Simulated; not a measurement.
# C₆H₁₀O₆Sn: a spread of methods and bases, part 2 of 2

Gaussian basis; the settings change from run to run.

## 8. B97/def2-mTZVPP

This run has multiplicity 3, a grid of angular degree 47, relativity set to scalar.

in.yaml reads:

```yaml
crystal:
  periodic: [false, false, false]
  atoms:
    - {symbol: C, position_ang: [-0.111344, -2.897067, -1.745586]}
    - {symbol: C, position_ang: [-0.134179, -1.481114, -1.289744]}
    - {symbol: O, position_ang: [0.130873, -1.205995, -0.070494]}
    - {symbol: O, position_ang: [-0.425503, -0.538109, -2.059332]}
    - {symbol: Sn, position_ang: [-0.180679, 0.876695, -0.351409]}
    - {symbol: O, position_ang: [-1.195346, 1.003612, 1.534677]}
    - {symbol: C, position_ang: [-2.316067, 0.604937, 1.077415]}
    - {symbol: C, position_ang: [-3.480716, 0.487116, 2.000453]}
    - {symbol: O, position_ang: [-2.397275, 0.315443, -0.137645]}
    - {symbol: O, position_ang: [1.515889, 1.323945, 0.883184]}
    - {symbol: C, position_ang: [2.368442, 1.161905, -0.050136]}
    - {symbol: C, position_ang: [3.817398, 1.353543, 0.242970]}
    - {symbol: O, position_ang: [1.956197, 0.835671, -1.186104]}
    - {symbol: H, position_ang: [-0.115733, -2.949321, -2.831309]}
    - {symbol: H, position_ang: [0.759108, -3.406645, -1.333616]}
    - {symbol: H, position_ang: [-1.002728, -3.395146, -1.356584]}
    - {symbol: H, position_ang: [-0.535041, 2.362620, -1.083348]}
    - {symbol: H, position_ang: [-3.279588, -0.316618, 2.712180]}
    - {symbol: H, position_ang: [-3.588695, 1.408465, 2.573585]}
    - {symbol: H, position_ang: [-4.390821, 0.269001, 1.447630]}
    - {symbol: H, position_ang: [4.142854, 0.558052, 0.916910]}
    - {symbol: H, position_ang: [4.403639, 1.321847, -0.671767]}
    - {symbol: H, position_ang: [3.964316, 2.300265, 0.763467]}
basis:
  gaussian: {orbitals: def2-mTZVPP, final_grid: {core_spheres: 20, valence_spheres: 16, degree: 47}}
magnetization: {spin_polarized: true, initial_magnetization: 2}
hamiltonian: {xc: {name: B97}, pseudopotentials: {relativity: scalar}}
output: {forces: true}
```

The run is started by

```
$ dft run in.yaml --threads 11 --pin off --events-out ev --progress --plain --max-ram 110592MiB --backend cuda --devices 0, --max-vram 75GiB
```

Log (excerpt; [...] marks lines left out):

```text
Functional definition: B97
  name "B97"
  cite "Becke, J. Chem. Phys. 107, 8554 (1997) doi:10.1063/1.475007"
[...]
      + integral(e_c_pw_opposite_spin*poly(b97_u_opposite, cos0, cos1, cos2))
2981 factors; their error is unknown
[...]
mean field -24507.91795054 eV, -900.6493726190 hartree, gradient 8.1e-6 eV, S^2 2.007927; 10 other end points of the search recorded, 0 dependent functions left out
[...]
reference -24507.91800762 eV, -900.6493747167 hartree; 59, 57 occupied and 285, 287 virtual orbitals, 2981 factors
Total energy: -24507.91800762 eV, -900.6493747167 hartree
Relativity: scalar
Atom 0 at    -0.111344    -2.897067    -1.745586 Å, force    -0.027882    -0.259948    -0.001339 eV/Å
Atom 1 at    -0.134179    -1.481114    -1.289744 Å, force     0.024725    -0.656319    -0.250786 eV/Å
[...]
Atom 13 at    -0.115733    -2.949321    -2.831309 Å, force     0.009485    -0.012106    -0.140555 eV/Å
Atom 14 at     0.759108    -3.406645    -1.333616 Å, force     0.097161    -0.065019     0.017336 eV/Å
Atom 15 at    -1.002728    -3.395146    -1.356584 Å, force    -0.074759    -0.060166     0.012080 eV/Å
Atom 16 at    -0.535041     2.362620    -1.083348 Å, force    -0.684563     3.027953    -1.337252 eV/Å
Atom 17 at    -3.279588    -0.316618     2.712180 Å, force     0.004299    -0.065698     0.044274 eV/Å
Atom 18 at    -3.588695     1.408465     2.573585 Å, force     0.031518     0.088434    -0.014935 eV/Å
Atom 19 at    -4.390821     0.269001     1.447630 Å, force    -0.103485    -0.020724    -0.022728 eV/Å
Atom 20 at     4.142854     0.558052     0.916910 Å, force     0.032052    -0.064445     0.039063 eV/Å
Atom 21 at     4.403639     1.321847    -0.671767 Å, force     0.085070     0.002695    -0.068867 eV/Å
Atom 22 at     3.964316     2.300265     0.763467 Å, force    -0.054441     0.080324     0.007019 eV/Å
Dipole moment:     0.079450    -0.401830     0.180240 e Å
```

Run time: 12 s. Hardware: 1 × H100 with 11 threads of AMD EPYC 7R13, shared host.

Largest force 3.380 eV/Å, dipole 2.15 D, ⟨S²⟩ 2.008.

## 9. PBEsol/def2-TZVPP

This run has atoms shaken by 0.03 Å, D3(BJ) with three-body dispersion, the search for lower states set to light.

in.yaml reads:

```yaml
crystal:
  periodic: [false, false, false]
  atoms:
    - {symbol: C, position_ang: [-0.075565, -2.902587, -1.768098]}
    - {symbol: C, position_ang: [-0.161426, -1.508811, -1.334054]}
    - {symbol: O, position_ang: [0.129001, -1.174349, -0.087650]}
    - {symbol: O, position_ang: [-0.415173, -0.575458, -2.080521]}
    - {symbol: Sn, position_ang: [-0.116185, 0.822373, -0.332774]}
    - {symbol: O, position_ang: [-1.191625, 0.956442, 1.518902]}
    - {symbol: C, position_ang: [-2.337987, 0.629897, 1.108281]}
    - {symbol: C, position_ang: [-3.515055, 0.485855, 1.989503]}
    - {symbol: O, position_ang: [-2.372485, 0.292419, -0.130194]}
    - {symbol: O, position_ang: [1.543366, 1.308697, 0.920737]}
    - {symbol: C, position_ang: [2.396750, 1.168906, -0.059747]}
    - {symbol: C, position_ang: [3.796218, 1.361383, 0.246233]}
    - {symbol: O, position_ang: [1.930354, 0.837043, -1.130221]}
    - {symbol: H, position_ang: [-0.151959, -3.011207, -2.832255]}
    - {symbol: H, position_ang: [0.709527, -3.400088, -1.374136]}
    - {symbol: H, position_ang: [-0.985981, -3.388118, -1.331456]}
    - {symbol: H, position_ang: [-0.560220, 2.390167, -1.090767]}
    - {symbol: H, position_ang: [-3.260366, -0.307694, 2.676413]}
    - {symbol: H, position_ang: [-3.560952, 1.489655, 2.587893]}
    - {symbol: H, position_ang: [-4.386551, 0.262918, 1.416330]}
    - {symbol: H, position_ang: [4.132213, 0.551879, 0.892789]}
    - {symbol: H, position_ang: [4.385990, 1.269091, -0.752117]}
    - {symbol: H, position_ang: [3.970290, 2.285847, 0.727122]}
basis:
  gaussian: {orbitals: def2-TZVPP}
hamiltonian: {xc: {name: PBEsol}, dispersion: d3bjatm}
scf: {lower_state_search: light}
output: {forces: true}
```

Launched as before.

Log (excerpt; [...] marks lines left out):

```text
Functional definition: PBEsol
  name "PBEsol"
  cite "Perdew et al., Phys. Rev. Lett. 100, 136406 (2008) doi:10.1103/PhysRevLett.100.136406"
  cite "Perdew, Burke & Ernzerhof, Phys. Rev. Lett. 77, 3865 (1996) doi:10.1103/PhysRevLett.77.3865"
  parent pbesol
[...]
2964 factors; their error is unknown
[...]
mean field -24415.12981187 eV, -897.2394714169 hartree, gradient 2.6e-5 eV, S^2 0.000000; 0 other end points of the search recorded, 0 dependent functions left out
[...]
reference -24415.12988125 eV, -897.2394739666 hartree; 58, 58 occupied and 504, 504 virtual orbitals, 2964 factors
Total energy: -24415.39607656 eV, -897.2492564639 hartree
Atom 0 at    -0.075565    -2.902587    -1.768098 Å, force    -3.747433     0.756223    -0.227586 eV/Å
Atom 1 at    -0.161426    -1.508811    -1.334054 Å, force     1.380100     0.095963     2.016349 eV/Å
[...]
Atom 13 at    -0.151959    -3.011207    -2.832255 Å, force     0.072370     0.088440    -0.824174 eV/Å
Atom 14 at     0.709527    -3.400088    -1.374136 Å, force     2.978793    -1.641716     1.409872 eV/Å
Atom 15 at    -0.985981    -3.388118    -1.331456 Å, force     0.313328     0.029791    -0.196506 eV/Å
Atom 16 at    -0.560220     2.390167    -1.090767 Å, force     0.309004    -0.857195     0.374334 eV/Å
Atom 17 at    -3.260366    -0.307694     2.676413 Å, force    -0.079100    -0.469130     0.618767 eV/Å
Atom 18 at    -3.560952     1.489655     2.587893 Å, force    -0.336262    -1.637184    -0.749472 eV/Å
Atom 19 at    -4.386551     0.262918     1.416330 Å, force    -0.901024    -0.070270    -0.379597 eV/Å
Atom 20 at     4.132213     0.551879     0.892789 Å, force     0.096667    -0.236542     0.330243 eV/Å
Atom 21 at     4.385990     1.269091    -0.752117 Å, force    -0.642941     0.318731     1.541664 eV/Å
Atom 22 at     3.970290     2.285847     0.727122 Å, force     0.285902     1.297376     0.666574 eV/Å
Dipole moment:     0.230823    -0.369553     0.110153 e Å
```

Wall time 2.7 s (1 × H100 with 11 threads of AMD EPYC 7R13, shared host).

Largest force 3.940 eV/Å, dipole 2.16 D.

## 10. LC-wPBE/def2-mTZVPP

in.yaml reads:

```yaml
crystal:
  periodic: [false, false, false]
  atoms:
    - {symbol: C, position_ang: [-0.111344, -2.897067, -1.745586]}
    - {symbol: C, position_ang: [-0.134179, -1.481114, -1.289744]}
    - {symbol: O, position_ang: [0.130873, -1.205995, -0.070494]}
    - {symbol: O, position_ang: [-0.425503, -0.538109, -2.059332]}
    - {symbol: Sn, position_ang: [-0.180679, 0.876695, -0.351409]}
    - {symbol: O, position_ang: [-1.195346, 1.003612, 1.534677]}
    - {symbol: C, position_ang: [-2.316067, 0.604937, 1.077415]}
    - {symbol: C, position_ang: [-3.480716, 0.487116, 2.000453]}
    - {symbol: O, position_ang: [-2.397275, 0.315443, -0.137645]}
    - {symbol: O, position_ang: [1.515889, 1.323945, 0.883184]}
    - {symbol: C, position_ang: [2.368442, 1.161905, -0.050136]}
    - {symbol: C, position_ang: [3.817398, 1.353543, 0.242970]}
    - {symbol: O, position_ang: [1.956197, 0.835671, -1.186104]}
    - {symbol: H, position_ang: [-0.115733, -2.949321, -2.831309]}
    - {symbol: H, position_ang: [0.759108, -3.406645, -1.333616]}
    - {symbol: H, position_ang: [-1.002728, -3.395146, -1.356584]}
    - {symbol: H, position_ang: [-0.535041, 2.362620, -1.083348]}
    - {symbol: H, position_ang: [-3.279588, -0.316618, 2.712180]}
    - {symbol: H, position_ang: [-3.588695, 1.408465, 2.573585]}
    - {symbol: H, position_ang: [-4.390821, 0.269001, 1.447630]}
    - {symbol: H, position_ang: [4.142854, 0.558052, 0.916910]}
    - {symbol: H, position_ang: [4.403639, 1.321847, -0.671767]}
    - {symbol: H, position_ang: [3.964316, 2.300265, 0.763467]}
basis:
  gaussian: {orbitals: def2-mTZVPP}
hamiltonian: {xc: {name: LC-wPBE}}
output: {forces: true}
```

The command is unchanged.

Log (excerpt; [...] marks lines left out):

```text
Functional definition: LC-wPBE
  name "LC-wPBE"
  cite "Vydrov & Scuseria, J. Chem. Phys. 125, 234109 (2006) doi:10.1063/1.2409292"
  cite "Heyd & Scuseria, J. Chem. Phys. 120, 7274 (2004) doi:10.1063/1.1668634"
  cite "Ernzerhof & Perdew, J. Chem. Phys. 109, 3313 (1998) doi:10.1063/1.476928"
  cite "Perdew, Burke & Ernzerhof, Phys. Rev. Lett. 77, 3865 (1996) doi:10.1103/PhysRevLett.77.3865"
  parent pbe
[...]
2967 factors; their error is unknown
1081 factors; integrals over basis functions are off by at most 1.9e-5 eV
[...]
mean field -24498.77013154 eV, -900.3131964712 hartree, gradient 2.6e-5 eV, S^2 0.000000; 0 other end points of the search recorded, 0 dependent functions left out
[...]
reference -24498.77013155 eV, -900.3131964716 hartree; 58, 58 occupied and 286, 286 virtual orbitals, 2967 factors
Total energy: -24498.77013155 eV, -900.3131964716 hartree
[...]
Atom 13 at    -0.115733    -2.949321    -2.831309 Å, force     0.007653     0.007677     0.005693 eV/Å
Atom 14 at     0.759108    -3.406645    -1.333616 Å, force    -0.009167     0.023442    -0.018134 eV/Å
Atom 15 at    -1.002728    -3.395146    -1.356584 Å, force     0.029245     0.030140    -0.019903 eV/Å
Atom 16 at    -0.535041     2.362620    -1.083348 Å, force     0.045204    -0.185074     0.094624 eV/Å
Atom 17 at    -3.279588    -0.316618     2.712180 Å, force    -0.005000     0.022221    -0.040238 eV/Å
Atom 18 at    -3.588695     1.408465     2.573585 Å, force    -0.000042    -0.016904    -0.031921 eV/Å
Atom 19 at    -4.390821     0.269001     1.447630 Å, force     0.007283     0.005729    -0.004882 eV/Å
Atom 20 at     4.142854     0.558052     0.916910 Å, force    -0.018142     0.019569    -0.035092 eV/Å
Atom 21 at     4.403639     1.321847    -0.671767 Å, force    -0.009559     0.004045    -0.001763 eV/Å
Atom 22 at     3.964316     2.300265     0.763467 Å, force    -0.010539    -0.015658    -0.028495 eV/Å
Dipole moment:     0.063743    -0.274325     0.181667 e Å
```

Run time: 2.5 s. Hardware: 1 × H100 with 11 threads of AMD EPYC 7R13, shared host.

Largest force 0.388 eV/Å, dipole 1.61 D.

## 11. All runs side by side

| level | charge | multiplicity | geometry | functions | energy (eV) | time |
| --- | --- | --- | --- | --- | --- | --- |
| LC-wPBE/def2-SVP | -1 | 2 | relaxed | 244 | -24486.810 | 10 s |
| PBE0-DH/def2-TZVP | 0 | 1 | relaxed | 482 | -24487.970 | 6 s |
| wB97X-V/ANO-RCC-VTZP | 0 | 1 | relaxed | 568 | -186748.799 | 71 s |
| r2SCAN/def2-TZVP | 0 | 1 | relaxed, point charge | 482 | -24503.492 | 10 s |
| PBEsol/x2c-TZVPPall | 1 | 2 | relaxed | 572 | -186579.148 | 20 s |
| SVWN5/def2-mTZVP | 0 | 1 | relaxed | 324 | -24355.597 | 2.4 s |
| B97/def2-mTZVPP | 0 | 3 | relaxed | 344 | -24507.918 | 12 s |
| PBEsol/def2-TZVPP | 0 | 1 | shaken | 562 | -24415.396 | 2.7 s |
| LC-wPBE/def2-mTZVPP | 0 | 1 | relaxed | 344 | -24498.770 | 2.5 s |

## 12. Outcome

The summary covers parts 1 to 2.

```
                                         quantity                       value
                                             runs                           9
                                         quickest     SVWN5/def2-mTZVP, 2.4 s
                                          slowest  wB97X-V/ANO-RCC-VTZP, 71 s
spread of total energies, same state and geometry                 162393.2 eV
                  dipole, same state and geometry              1.59 to 1.61 D
```

In words: wB97X-V/ANO-RCC-VTZP took 30 times as long as SVWN5/def2-mTZVP. The jobs differ in tasks and options as well as level. The totals spread over 162393 eV; they can't be compared across methods or bases. Some of these runs are scalar-relativistic and others not, which shifts the totals of all-electron atoms past neon by eV; core potentials, where a basis has them, take the core out of the total altogether. At the PBE0-D4/def2-TZVP geometry and in the same state, runs without warnings or point charges leave forces up to 0.39 eV/Å (LC-wPBE/def2-mTZVPP), against 3.9 eV/Å where the atoms were moved.
